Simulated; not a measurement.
# HfIr3: under pressure

This session takes HfIr3 and sets out to put it under pressure.

Method: DFT PBEsol, scalar-relativistic, plane waves, PAW.

2 further runs of the same task are left out: 2 set aside as unsound or not needed. Runs told in other sessions of the task aren't counted.

### Step 1. The system as given

The structure is cubic, space group Pm-3m (No. 221). Conventional cell: a = 3.925 Å, b = 3.925 Å, c = 3.925 Å, α = 90.00°, β = 90.00°, γ = 90.00°. Hf (site symmetry m-3m) has 12 Ir at 2.78 Å in its first shell of neighbours. Ir (site symmetry 4/mmm) is surrounded by 4 Hf at 2.78 Å and 8 Ir at 2.78 Å.

Structure file:

```
Hf Ir
1.0
     3.92533    0.00000    0.00000
     0.00000    3.92533    0.00000
     0.00000    0.00000    3.92533
Hf Ir
1 3
Direct
  0.00000 0.00000 0.00000
  0.00000 0.50000 0.50000
  0.50000 0.00000 0.50000
  0.50000 0.50000 0.00000
```

This cell was relaxed beforehand with the same method: volume 15.12 Å³/atom, gap on the mesh none (metal).

### Step 2. The cell under 3 GPa

At a set pressure the run lowers the enthalpy E + PV, so the energy alone may rise along the way.

input.yaml

```yaml
crystal:
  lattice:
    - [3.9253335023, 0.0, 0.0]
    - [0.0, 3.9253335023, 0.0]
    - [0.0, 0.0, 3.9253335023]
  atoms:
    - { symbol: Hf, position: [0.0, 0.0, 0.0] }
    - { symbol: Ir, position: [0.0, 0.5, 0.5] }
    - { symbol: Ir, position: [0.5, 0.0, 0.5] }
    - { symbol: Ir, position: [0.5, 0.5, 0.0] }
basis:
  ecutwfc: 420
kpoints:
  mp_grid: { grid: [12, 12, 12] }
hamiltonian:
  xc: pbesol
scf:
  occupations: { method: fermi_dirac, width: 0.15 }
output:
  forces: true
  stress: true
  eigenvalues: true
relax:
  adjacent_minimum: "off"
  f_tol: 0.001
  max_steps: 60
  cell: { stress_tol: 0.02, p_target: 3.0 }
```

Command:

```console
dft run input.yaml --threads 1 --pin off --max-ram 3072MiB --backend cpu --events-out ev --progress --plain --runs-dir out
```

The program printed:

```text
Warning: RAYON_NUM_THREADS=1 ignored (pool sized by the plan → 1); use --threads N
band count auto-derived: 48 (N_el = 77.0; filled up to band 39; 47 by the electrons, moments and atoms)
Engine: dft, aarch64-unknown-linux-gnu
Pseudopotentials: kind: paw
Pseudopotential: Hf, paw, valence charge 26, recommended cutoff 420 eV (normal), Hf.paw
Pseudopotential: Ir, paw, valence charge 17, recommended cutoff 420 eV (normal), Ir.paw
Functional definition: PBEsol
  exchange = pbesol_x
  correlation = pbesol_c
Crystal: 4 atoms, lattice volume = 60.482 Å³
Basis set: ecut = 420 eV, 1213 PW (Γ), exchange–correlation on 54×54×54 points (8 copies of the dense FFT grid, shifted against one another)
Bands: 48, of which v1, the nominal top of the filled ones, is band 39 counted from 1 (38 counted from 0)
Symmetry: 48 space group operations
Space group: Pm-3m (ITA 221), of the structure as read, at distance tolerance 3.9e-5 Å
k-points: 84 of 1728
Non-local potential: Hf, projectors of the file, l = 0: 3, l = 1: 2, l = 2: 2, l = 3: 3
Non-local potential: Ir, projectors of the file, l = 0: 3, l = 1: 2, l = 2: 2, l = 3: 1
PAW form: soft (Blöchl's): semilocal exchange-correlation on the pseudo side does not see the compensation charge
PAW frozen core: Hf, regenerated for the run's functional, and the local potential with it (the file was generated under x = pbe(κ = 0.804, μ = 0.2195149727645171), c = pbe(β = 0.06672455060314922))
PAW frozen core: Ir, regenerated for the run's functional, and the local potential with it (the file was generated under x = pbe(κ = 0.804, μ = 0.2195149727645171), c = pbe(β = 0.06672455060314922))
PAW one-centre angular grid: Hf, 590 points (default); XC on 64 Gauss nodes
PAW one-centre angular grid: Ir, 590 points (default); XC on 64 Gauss nodes
Initial density: superposition of atomic densities (neutral atoms: chi_scale 0, normalization atom), corrected by the library's trained network
Initial wavefunctions: pseudopotential atomic-orbital guess
Functional: x = pbesol(κ = 0.804, μ = 0.12345679012345678), c = pbesol(β = 0.046)
SCF iter   1: F=—  HF=-50998.338073 eV  |F-HF|=—  |Δ(HF+E_count)|=         —  Δρ=5.66e-3  dr2=1.68e-2  ethr=1.77e-3  ⟨swp⟩=5.6  Hψ=12847  notcnv=0
preconditioner: auto → Kerker (q_TF=auto, 2.840 Å⁻¹)  [metal: Δε(μ)=0.005 eV  Ē_g=13.161 eV  σ=0.150 eV  W_gap=0.01  n_scr=26 (ndim 8)  ℏωp=34.1 eV  f_vac=0.000  D(μ)=2.76/eV (n_scr^D=26)]
SCF iter   2: F=—  HF=-50998.338093 eV  |F-HF|=—  |Δ(HF+E_count)|=   1.96e-5  Δρ=3.15e-3  dr2=6.49e-3  ethr=2.18e-5  ⟨swp⟩=2.0  Hψ=5709  notcnv=0
SCF iter   3: F=—  HF=-50998.337255 eV  |F-HF|=—  |Δ(HF+E_count)|=   8.38e-4  Δρ=5.51e-4  dr2=1.92e-4  ethr=8.43e-6  ⟨swp⟩=2.3  Hψ=5316  notcnv=0
SCF iter   4: F=—  HF=-50998.337172 eV  |F-HF|=—  |Δ(HF+E_count)|=   8.31e-5  Δρ=3.01e-4  dr2=1.03e-4  ethr=2.50e-7  ⟨swp⟩=2.0  Hψ=5909  notcnv=0
SCF iter   5: F=—  HF=-50998.337137 eV  |F-HF|=—  |Δ(HF+E_count)|=   3.47e-5  Δρ=1.35e-4  dr2=2.52e-5  ethr=1.34e-7  ⟨swp⟩=2.4  Hψ=6191  notcnv=0
SCF iter   6: F=—  HF=-50998.337172 eV  |F-HF|=—  |Δ(HF+E_count)|=   3.49e-5  Δρ=3.06e-5  dr2=1.40e-6  ethr=3.28e-8  ⟨swp⟩=2.0  Hψ=6431  notcnv=0
SCF iter   7: F=-50998.337171 eV  HF=-50998.337171 eV  |F-HF|=3.26e-8  |Δ(HF+E_count)|=   5.09e-7  Δρ=4.65e-6  dr2=2.77e-8  ethr=1.30e-10  ⟨swp⟩=3.5  Hψ=16071  notcnv=0
SCF 1 converged in 7 iterations: F = -50998.337171 eV  dr2 = 2.77e-8
relax step   1: F+E_penalty+E_count = -50998.33717115 eV  Δ(F+E_penalty+E_count) = +0.000e0 eV  max|allowed force component| = 3.208e-29 eV/Å  Δτ_max = 0.0000 Å  P = -0.002 GPa  Ω = 60.482 Å³  (7 SCF iters, dr2 threshold 1.00e-7 eV, accepted)
Crystal: 4 atoms, lattice volume = 58.544 Å³
Basis set: ecut = 420 eV, 1189 PW (Γ), exchange–correlation on 54×54×54 points (8 copies of the dense FFT grid, shifted against one another)
Initial density: handed on by an earlier stage of this run
Initial wavefunctions: those handed on with the density
iter 1 solved again at ethr=7.61e-5 eV; its pass at ethr=3.10e-3 eV (dr2=5.86e-2 eV) is discarded
SCF iter   1: F=—  HF=-50998.286147 eV  |F-HF|=—  |Δ(HF+E_count)|=         —  Δρ=6.29e-3  dr2=5.38e-2  ethr=7.61e-5  ⟨swp⟩=1.0  Hψ=16264  notcnv=0
preconditioner: auto → Kerker (q_TF=auto, 2.856 Å⁻¹)  [metal: Δε(μ)=0.006 eV  Ē_g=13.401 eV  σ=0.150 eV  W_gap=0.01  n_scr=26 (ndim 8)  ℏωp=34.7 eV  f_vac=0.000  D(μ)=2.61/eV (n_scr^D=26)]
SCF iter   2: F=—  HF=-50998.279993 eV  |F-HF|=—  |Δ(HF+E_count)|=   6.15e-3  Δρ=3.74e-3  dr2=2.11e-2  ethr=6.99e-5  ⟨swp⟩=1.0  Hψ=4032  notcnv=0
SCF iter   3: F=—  HF=-50998.275968 eV  |F-HF|=—  |Δ(HF+E_count)|=   4.03e-3  Δρ=8.91e-4  dr2=1.00e-3  ethr=2.73e-5  ⟨swp⟩=2.2  Hψ=5564  notcnv=0
SCF iter   4: F=—  HF=-50998.275509 eV  |F-HF|=—  |Δ(HF+E_count)|=   4.59e-4  Δρ=5.58e-4  dr2=2.16e-4  ethr=1.30e-6  ⟨swp⟩=2.0  Hψ=6448  notcnv=0
SCF iter   5: F=—  HF=-50998.275511 eV  |F-HF|=—  |Δ(HF+E_count)|=   2.43e-6  Δρ=1.36e-4  dr2=7.25e-6  ethr=2.81e-7  ⟨swp⟩=2.0  Hψ=6997  notcnv=0
SCF iter   6: F=-50998.275507 eV  HF=-50998.275507 eV  |F-HF|=1.22e-7  |Δ(HF+E_count)|=   4.07e-6  Δρ=2.13e-5  dr2=2.88e-7  ethr=5.19e-10  ⟨swp⟩=4.1  Hψ=16629  notcnv=0
SCF 2 converged in 6 iterations: F = -50998.275507 eV  dr2 = 2.88e-7
relax step   2: F+E_penalty+E_count = -50998.27550694 eV  Δ(F+E_penalty+E_count) = +6.166e-2 eV  max|allowed force component| = 1.341e-29 eV/Å  Δτ_max = 0.0000 Å  P = +10.672 GPa  Ω = 58.544 Å³  energy of the carried Pulay correction = +9.086e-4 eV  (6 SCF iters, dr2 threshold 4.00e-7 eV, rejected (line search))
Crystal: 4 atoms, lattice volume = 59.924 Å³
iter 1 solved again at ethr=3.57e-5 eV; its pass at ethr=3.10e-3 eV (dr2=2.75e-2 eV) is discarded
SCF iter   1: F=—  HF=-50998.338161 eV  |F-HF|=—  |Δ(HF+E_count)|=         —  Δρ=4.54e-3  dr2=2.90e-2  ethr=3.57e-5  ⟨swp⟩=1.0  Hψ=16207  notcnv=0
preconditioner: auto → Kerker (q_TF=auto, 2.845 Å⁻¹)  [metal: Δε(μ)=0.014 eV  Ē_g=13.198 eV  σ=0.150 eV  W_gap=0.02  n_scr=26 (ndim 8)  ℏωp=34.3 eV  f_vac=0.000  D(μ)=2.76/eV (n_scr^D=26)]
SCF iter   2: F=—  HF=-50998.334841 eV  |F-HF|=—  |Δ(HF+E_count)|=   3.32e-3  Δρ=2.69e-3  dr2=1.13e-2  ethr=3.57e-5  ⟨swp⟩=1.0  Hψ=4032  notcnv=0
SCF iter   3: F=—  HF=-50998.332696 eV  |F-HF|=—  |Δ(HF+E_count)|=   2.14e-3  Δρ=6.32e-4  dr2=5.25e-4  ethr=1.46e-5  ⟨swp⟩=2.2  Hψ=5530  notcnv=0
SCF iter   4: F=—  HF=-50998.332456 eV  |F-HF|=—  |Δ(HF+E_count)|=   2.40e-4  Δρ=3.94e-4  dr2=1.08e-4  ethr=6.82e-7  ⟨swp⟩=2.0  Hψ=6456  notcnv=0
SCF iter   5: F=—  HF=-50998.332424 eV  |F-HF|=—  |Δ(HF+E_count)|=   3.16e-5  Δρ=1.00e-4  dr2=4.53e-6  ethr=1.40e-7  ⟨swp⟩=2.0  Hψ=6994  notcnv=0
SCF iter   6: F=—  HF=-50998.332474 eV  |F-HF|=—  |Δ(HF+E_count)|=   5.03e-5  Δρ=1.46e-5  dr2=1.34e-7  ethr=5.88e-9  ⟨swp⟩=2.0  Hψ=5800  notcnv=0
SCF iter   7: F=—  HF=-50998.332474 eV  |F-HF|=—  |Δ(HF+E_count)|=   4.39e-8  Δρ=5.75e-6  dr2=2.50e-8  ethr=1.74e-10  ⟨swp⟩=2.0  Hψ=6752  notcnv=0
SCF iter   8: F=—  HF=-50998.332474 eV  |F-HF|=—  |Δ(HF+E_count)|=   1.70e-8  Δρ=1.25e-6  dr2=9.93e-10  ethr=3.24e-11  ⟨swp⟩=2.0  Hψ=6968  notcnv=0
SCF iter   9: F=—  HF=-50998.332474 eV  |F-HF|=—  |Δ(HF+E_count)|=  1.16e-10  Δρ=3.78e-7  dr2=1.12e-10  ethr=1.29e-12  ⟨swp⟩=2.0  Hψ=6856  notcnv=0
SCF iter  10: F=-50998.332474 eV  HF=-50998.332474 eV  |F-HF|=7.28e-12  |Δ(HF+E_count)|=  3.64e-11  Δρ=6.24e-8  dr2=2.27e-12  ethr=1.00e-12  ⟨swp⟩=4.3  Hψ=17119  notcnv=0
SCF 3 converged in 10 iterations: F = -50998.332474 eV  dr2 = 2.27e-12
relax step   3: F+E_penalty+E_count = -50998.33247427 eV  Δ(F+E_penalty+E_count) = +4.697e-3 eV  max|allowed force component| = 1.888e-29 eV/Å  Δτ_max = 0.0000 Å  P = +2.873 GPa  Ω = 59.924 Å³  energy of the carried Pulay correction = +2.586e-4 eV  (10 SCF iters, accepted)
Crystal: 4 atoms, lattice volume = 59.900 Å³
iter 1 solved again at ethr=1.20e-8 eV; its pass at ethr=3.10e-3 eV (dr2=9.20e-6 eV) is discarded
SCF iter   1: F=—  HF=-50998.331996 eV  |F-HF|=—  |Δ(HF+E_count)|=         —  Δρ=7.96e-5  dr2=8.92e-6  ethr=1.20e-8  ⟨swp⟩=2.0  Hψ=13199  notcnv=0
preconditioner: auto → Kerker (q_TF=auto, 2.845 Å⁻¹)  [metal: Δε(μ)=0.004 eV  Ē_g=13.222 eV  σ=0.150 eV  W_gap=0.01  n_scr=26 (ndim 8)  ℏωp=34.3 eV  f_vac=0.000  D(μ)=2.74/eV (n_scr^D=26)]
SCF iter   2: F=—  HF=-50998.332038 eV  |F-HF|=—  |Δ(HF+E_count)|=   4.19e-5  Δρ=4.73e-5  dr2=3.47e-6  ethr=1.16e-8  ⟨swp⟩=1.0  Hψ=4032  notcnv=0
SCF iter   3: F=—  HF=-50998.332037 eV  |F-HF|=—  |Δ(HF+E_count)|=   6.43e-7  Δρ=1.15e-5  dr2=1.66e-7  ethr=4.51e-9  ⟨swp⟩=2.1  Hψ=4937  notcnv=0
iter 4 did not close the SCF: its close was put off for the readings that it lacked (scf_convergence_deferred on its scf_iter line)
SCF iter   4: F=-50998.332037 eV  HF=-50998.332037 eV  |F-HF|=2.75e-8  |Δ(HF+E_count)|=   8.74e-8  Δρ=7.19e-6  dr2=3.93e-8  ethr=2.16e-10  ⟨swp⟩=2.0  Hψ=6386  notcnv=0
iter 5 did not close the SCF: its close was put off for the readings that it lacked (scf_convergence_deferred on its scf_iter line)
SCF iter   5: F=-50998.332037 eV  HF=-50998.332037 eV  |F-HF|=1.03e-9  |Δ(HF+E_count)|=   8.24e-9  Δρ=1.72e-6  dr2=1.04e-9  ethr=5.11e-11  ⟨swp⟩=2.0  Hψ=7010  notcnv=0
SCF iter   6: F=-50998.332037 eV  HF=-50998.332037 eV  |F-HF|=2.18e-11  |Δ(HF+E_count)|=  5.24e-10  Δρ=2.78e-7  dr2=4.58e-11  ethr=1.35e-12  ⟨swp⟩=1.9  Hψ=9932  notcnv=0
SCF 4 converged in 6 iterations: F = -50998.332037 eV  dr2 = 4.58e-11
relax step   4: F+E_penalty+E_count = -50998.33203684 eV  Δ(F+E_penalty+E_count) = +4.374e-4 eV  max|allowed force component| = 2.544e-29 eV/Å  Δτ_max = 0.0000 Å  P = +3.002 GPa  Ω = 59.900 Å³  energy of the carried Pulay correction = +2.700e-4 eV  (6 SCF iters, dr2 threshold 4.05e-8 eV, accepted)
Initial wavefunctions: pseudopotential atomic-orbital guess (no wavefunctions were taken with the density)
iter 1 solved again at ethr=2.30e-8 eV; its pass at ethr=3.10e-3 eV (dr2=1.77e-5 eV) is discarded
SCF iter   1: F=—  HF=-50998.331722 eV  |F-HF|=—  |Δ(HF+E_count)|=         —  Δρ=2.56e-5  dr2=6.29e-8  ethr=2.30e-8  ⟨swp⟩=3.6  Hψ=23910  notcnv=0
SCF iter   2: F=—  HF=-50998.331761 eV  |F-HF|=—  |Δ(HF+E_count)|=   3.90e-5  Δρ=1.41e-5  dr2=2.78e-8  ethr=8.17e-11  ⟨swp⟩=2.1  Hψ=7257  notcnv=0
SCF iter   3: F=—  HF=-50998.331761 eV  |F-HF|=—  |Δ(HF+E_count)|=   4.45e-9  Δρ=7.55e-6  dr2=6.49e-9  ethr=3.61e-11  ⟨swp⟩=2.0  Hψ=4868  notcnv=0
SCF iter   4: F=—  HF=-50998.331761 eV  |F-HF|=—  |Δ(HF+E_count)|=  8.29e-10  Δρ=1.43e-6  dr2=3.22e-10  ethr=8.43e-12  ⟨swp⟩=2.0  Hψ=5958  notcnv=0
SCF iter   5: F=—  HF=-50998.331761 eV  |F-HF|=—  |Δ(HF+E_count)|=  2.18e-11  Δρ=2.05e-7  dr2=7.84e-12  ethr=1.00e-12  ⟨swp⟩=2.3  Hψ=6421  notcnv=0
SCF iter   6: F=-50998.331761 eV  HF=-50998.331761 eV  |F-HF|=1.46e-11  |Δ(HF+E_count)|=  1.46e-11  Δρ=2.04e-8  dr2=8.78e-14  ethr=1.00e-12  ⟨swp⟩=5.0  Hψ=16179  notcnv=0
SCF 5 converged in 6 iterations: F = -50998.331761 eV  dr2 = 8.78e-14
relax step   5: F+E_penalty+E_count = -50998.33176113 eV  Δ(F+E_penalty+E_count) = +2.757e-4 eV  max|allowed force component| = 5.861e-29 eV/Å  Δτ_max = 0.0000 Å  P = +3.008 GPa  Ω = 59.900 Å³  stress off target by 7.67e-3 GPa  SCF on the basis re-selected at this cell (its energy is not comparable with the rows above)  (6 SCF iters)
basis re-selected at this cell: Δ(F+E_penalty+E_count) = +2.757e-4 eV, ΔP = +0.005 GPa vs the last step (what re-selecting the basis moved, of the pressure what is left beyond the Pulay correction that the steps carried, after the strain that the cell walked since its last selection, with what the two solves' SCF thresholds leave and, on support functions, any second-order correction that the steps lacked; it is no measure of the basis error at this ecutwfc). This SCF's stress stands 7.67e-3 GPa from its target on what of the cell is left free (relax.cell.stress_tol is 2.00e-2 GPa) and its largest allowed force component is 5.86e-29 eV/Å (relax.f_tol is 1.00e-3 eV/Å): within both
SCF converged after 6 iterations
Free energy (F): -50998.331761 eV
Harris-Foulkes:  -50998.331761 eV  (|F-HF|=1.46e-11)
Internal energy: -50998.127503 eV  (E = F + TS)
E sigma→0 (E₀):  -50998.229632 eV
Entropy (-TS):   -0.204259 eV (-51.065 meV/atom)
Fermi energy:    25.003546 eV
--- Per-component energies (eV) ---
  E_band       = -65.074410
  E_kinetic    = 2299.426890
  E_local      = -7816.506945  (includes V_loc(G=0)·N_el)
  E_nonlocal   = -1009.183365
  E_hartree    = 3459.179865
  E_xc         = -1100.565093
  E_vxc        = -1169.458692  (∫ρ·V_xc dr)
  E_paw        = -34075.169463  (= ΣΔE_a)
  E_vpaw       = 712.287778  (= ΣTr[D̂ρ^β])
  E_aug_tail   = 0.000201  (compensation charges beyond the density's cutoff)
  E_ewald      = -12757.356539
  E_core_change = 2.046946  (= ΣΔE_core)
  E_smearing   = -0.204259  (= −TS)
  E_closure    = -0.000000  (closes the sum)
  Σ components = -50998.331761   (vs F -50998.331761, Δ=0.00e0)
--- Forces (eV/Å), atoms counted from 1 ---
  atom   1  Hf    -0.00000000    -0.00000000     0.00000000
  atom   2  Ir    -0.00000000    -0.00000000     0.00000000
  atom   3  Ir    -0.00000000    -0.00000000     0.00000000
  atom   4  Ir    -0.00000000    -0.00000000     0.00000000
  max |Σ_I F_I| component: 1.02e-28 eV/Å
--- Stress (GPa, compression-positive) ---
        3.007670       0.000000       0.000000
        0.000000       3.007670      -0.000000
       -0.000000      -0.000000       3.007670
  P = ⅓ Tr σ = 3.0077 GPa (30.077 kbar)
--- Band table (eV; the first three rows and the last of 84) ---
  k-point 0: bands = ["-67.0041", "-66.9532", "-66.9532", "-36.0678", "-24.0789", "-24.0789", "-24.0789", "-23.7833", "-23.7833", "-23.7833", "-23.6381", "-23.6381", "-23.6381", "-4.8249", "-4.8249", "-4.8249", "14.0012", "14.0012", "14.0012", "14.0069", "14.0069", "14.0069", "14.0119", "15.2966", "18.4487", "18.4830", "18.4830", "19.0933", "19.0933", "19.0933", "22.6480", "22.6480", "22.6480", "24.9803", "24.9803", "26.3363", "26.9248", "26.9248", "26.9248", "27.8995", "27.8995", "27.8995", "29.8482", "29.8482", "31.8392", "31.8392", "31.8392", "36.3244"]
  k-point 1: bands = ["-67.0034", "-66.9540", "-66.9532", "-36.0678", "-24.0746", "-24.0746", "-24.0716", "-23.7846", "-23.7846", "-23.7837", "-23.6459", "-23.6413", "-23.6413", "-4.8320", "-4.8263", "-4.8263", "13.9999", "14.0008", "14.0008", "14.0052", "14.0067", "14.0067", "14.0112", "15.4027", "18.5075", "18.5494", "18.5689", "19.1353", "19.1640", "19.1640", "22.5743", "22.6956", "22.6956", "24.8856", "24.9936", "26.2298", "26.3020", "26.3020", "26.9251", "27.3613", "28.3046", "28.3046", "29.7719", "29.9117", "31.8181", "31.8240", "31.8240", "35.3618"]
  k-point 2: bands = ["-67.0011", "-66.9562", "-66.9532", "-36.0680", "-24.0623", "-24.0623", "-24.0503", "-23.7886", "-23.7886", "-23.7848", "-23.6687", "-23.6498", "-23.6498", "-4.8514", "-4.8301", "-4.8301", "13.9966", "13.9996", "13.9996", "14.0010", "14.0065", "14.0065", "14.0091", "15.7146", "18.6424", "18.7664", "18.8196", "19.2587", "19.3743", "19.3743", "22.3659", "22.8296", "22.8296", "24.6130", "25.0241", "25.3290", "25.3290", "25.9168", "26.2264", "26.9261", "28.4987", "28.4987", "29.5591", "29.7765", "31.7648", "32.0655", "32.0655", "34.3625"]
  k-point 83: bands = ["-66.9700", "-66.9700", "-66.9700", "-36.0650", "-24.2378", "-24.0183", "-24.0183", "-24.0183", "-23.6785", "-23.6785", "-23.6308", "-23.6308", "-23.6308", "-4.8610", "-4.8610", "-4.8610", "14.0008", "14.0008", "14.0008", "14.0059", "14.0059", "14.0059", "14.0070", "18.1913", "18.1913", "18.1913", "18.7532", "21.7751", "21.7751", "21.7751", "22.5784", "22.5784", "22.5784", "23.2640", "23.2640", "24.7784", "25.8038", "25.8038", "25.8038", "26.3778", "26.3778", "26.3778", "28.9823", "28.9823", "28.9823", "30.7768", "30.7768", "35.2838"]
--- Relaxed structure (4 steps of the walk, 3 accepted, 1 SCFs on fresh bases) ---
  F+E_penalty+E_count = -50998.33176113 eV   max|allowed force component| = 5.861e-29 eV/Å   (the final SCF, on the basis selected at the relaxed cell)
  cell:  # Å, volume = 59.8999 Å³
    - [3.9126895093623775, -1.023150282955719e-34, 1.2839532962581572e-34]
    - [-1.023150282955719e-34, 3.9126895093623775, -1.6049416203226965e-35]
    - [1.2839532962581572e-34, -1.6049416203226965e-35, 3.9126895093623775]
  atoms:
    - { symbol: Hf, position: [-2.0096575093703244e-47, 6.885274011142276e-48, 4.64828625224795e-48] }
    - { symbol: Ir, position: [-1.3040419020539823e-47, 0.49999999999999994, 0.49999999999999994] }
    - { symbol: Ir, position: [0.49999999999999994, -2.876228923647964e-48, 0.49999999999999994] }
    - { symbol: Ir, position: [0.49999999999999994, 0.49999999999999994, -3.2607729463124787e-48] }
```

Wall time 84 s (1 thread of Arm Neoverse V1, shared host); peak memory 0.47 GiB.

The steps of the relaxation:

```
step  E - E(step 1) (eV/cell)  largest force component (eV/Å)  pressure (GPa)  volume (Å³)
   1                   0.0000                          0.0000            0.00        60.48
   2                   0.0617                          0.0000           10.67        58.54
   3                   0.0047                          0.0000            2.87        59.92
   4                   0.0051                          0.0000            3.00        59.90
   5                   0.0054                          0.0000            3.01        59.90
```

Step 1 is the start. Step 5 repeats the geometry before it on a plane-wave basis chosen anew for that cell, so its energy need not be comparable with the rows above. Step 2 was tried and not accepted.

«Before» is this run's own start.

|  | before | after | change |
| --- | --- | --- | --- |
| a (Å) | 3.925 | 3.913 | -0.3 % |
| b (Å) | 3.925 | 3.913 | -0.3 % |
| c (Å) | 3.925 | 3.913 | -0.3 % |
| volume (Å³/atom) | 15.12 | 14.97 | -1.0 % |
| shortest distance (Å) | 2.776 | 2.767 | -0.3 % |
| space group (0.01 Å) | Pm-3m | Pm-3m | same |

Forces and stress were held to the start's 48 operations: a distortion of lower symmetry was not tested.

(Continued in part 2 of 4.)
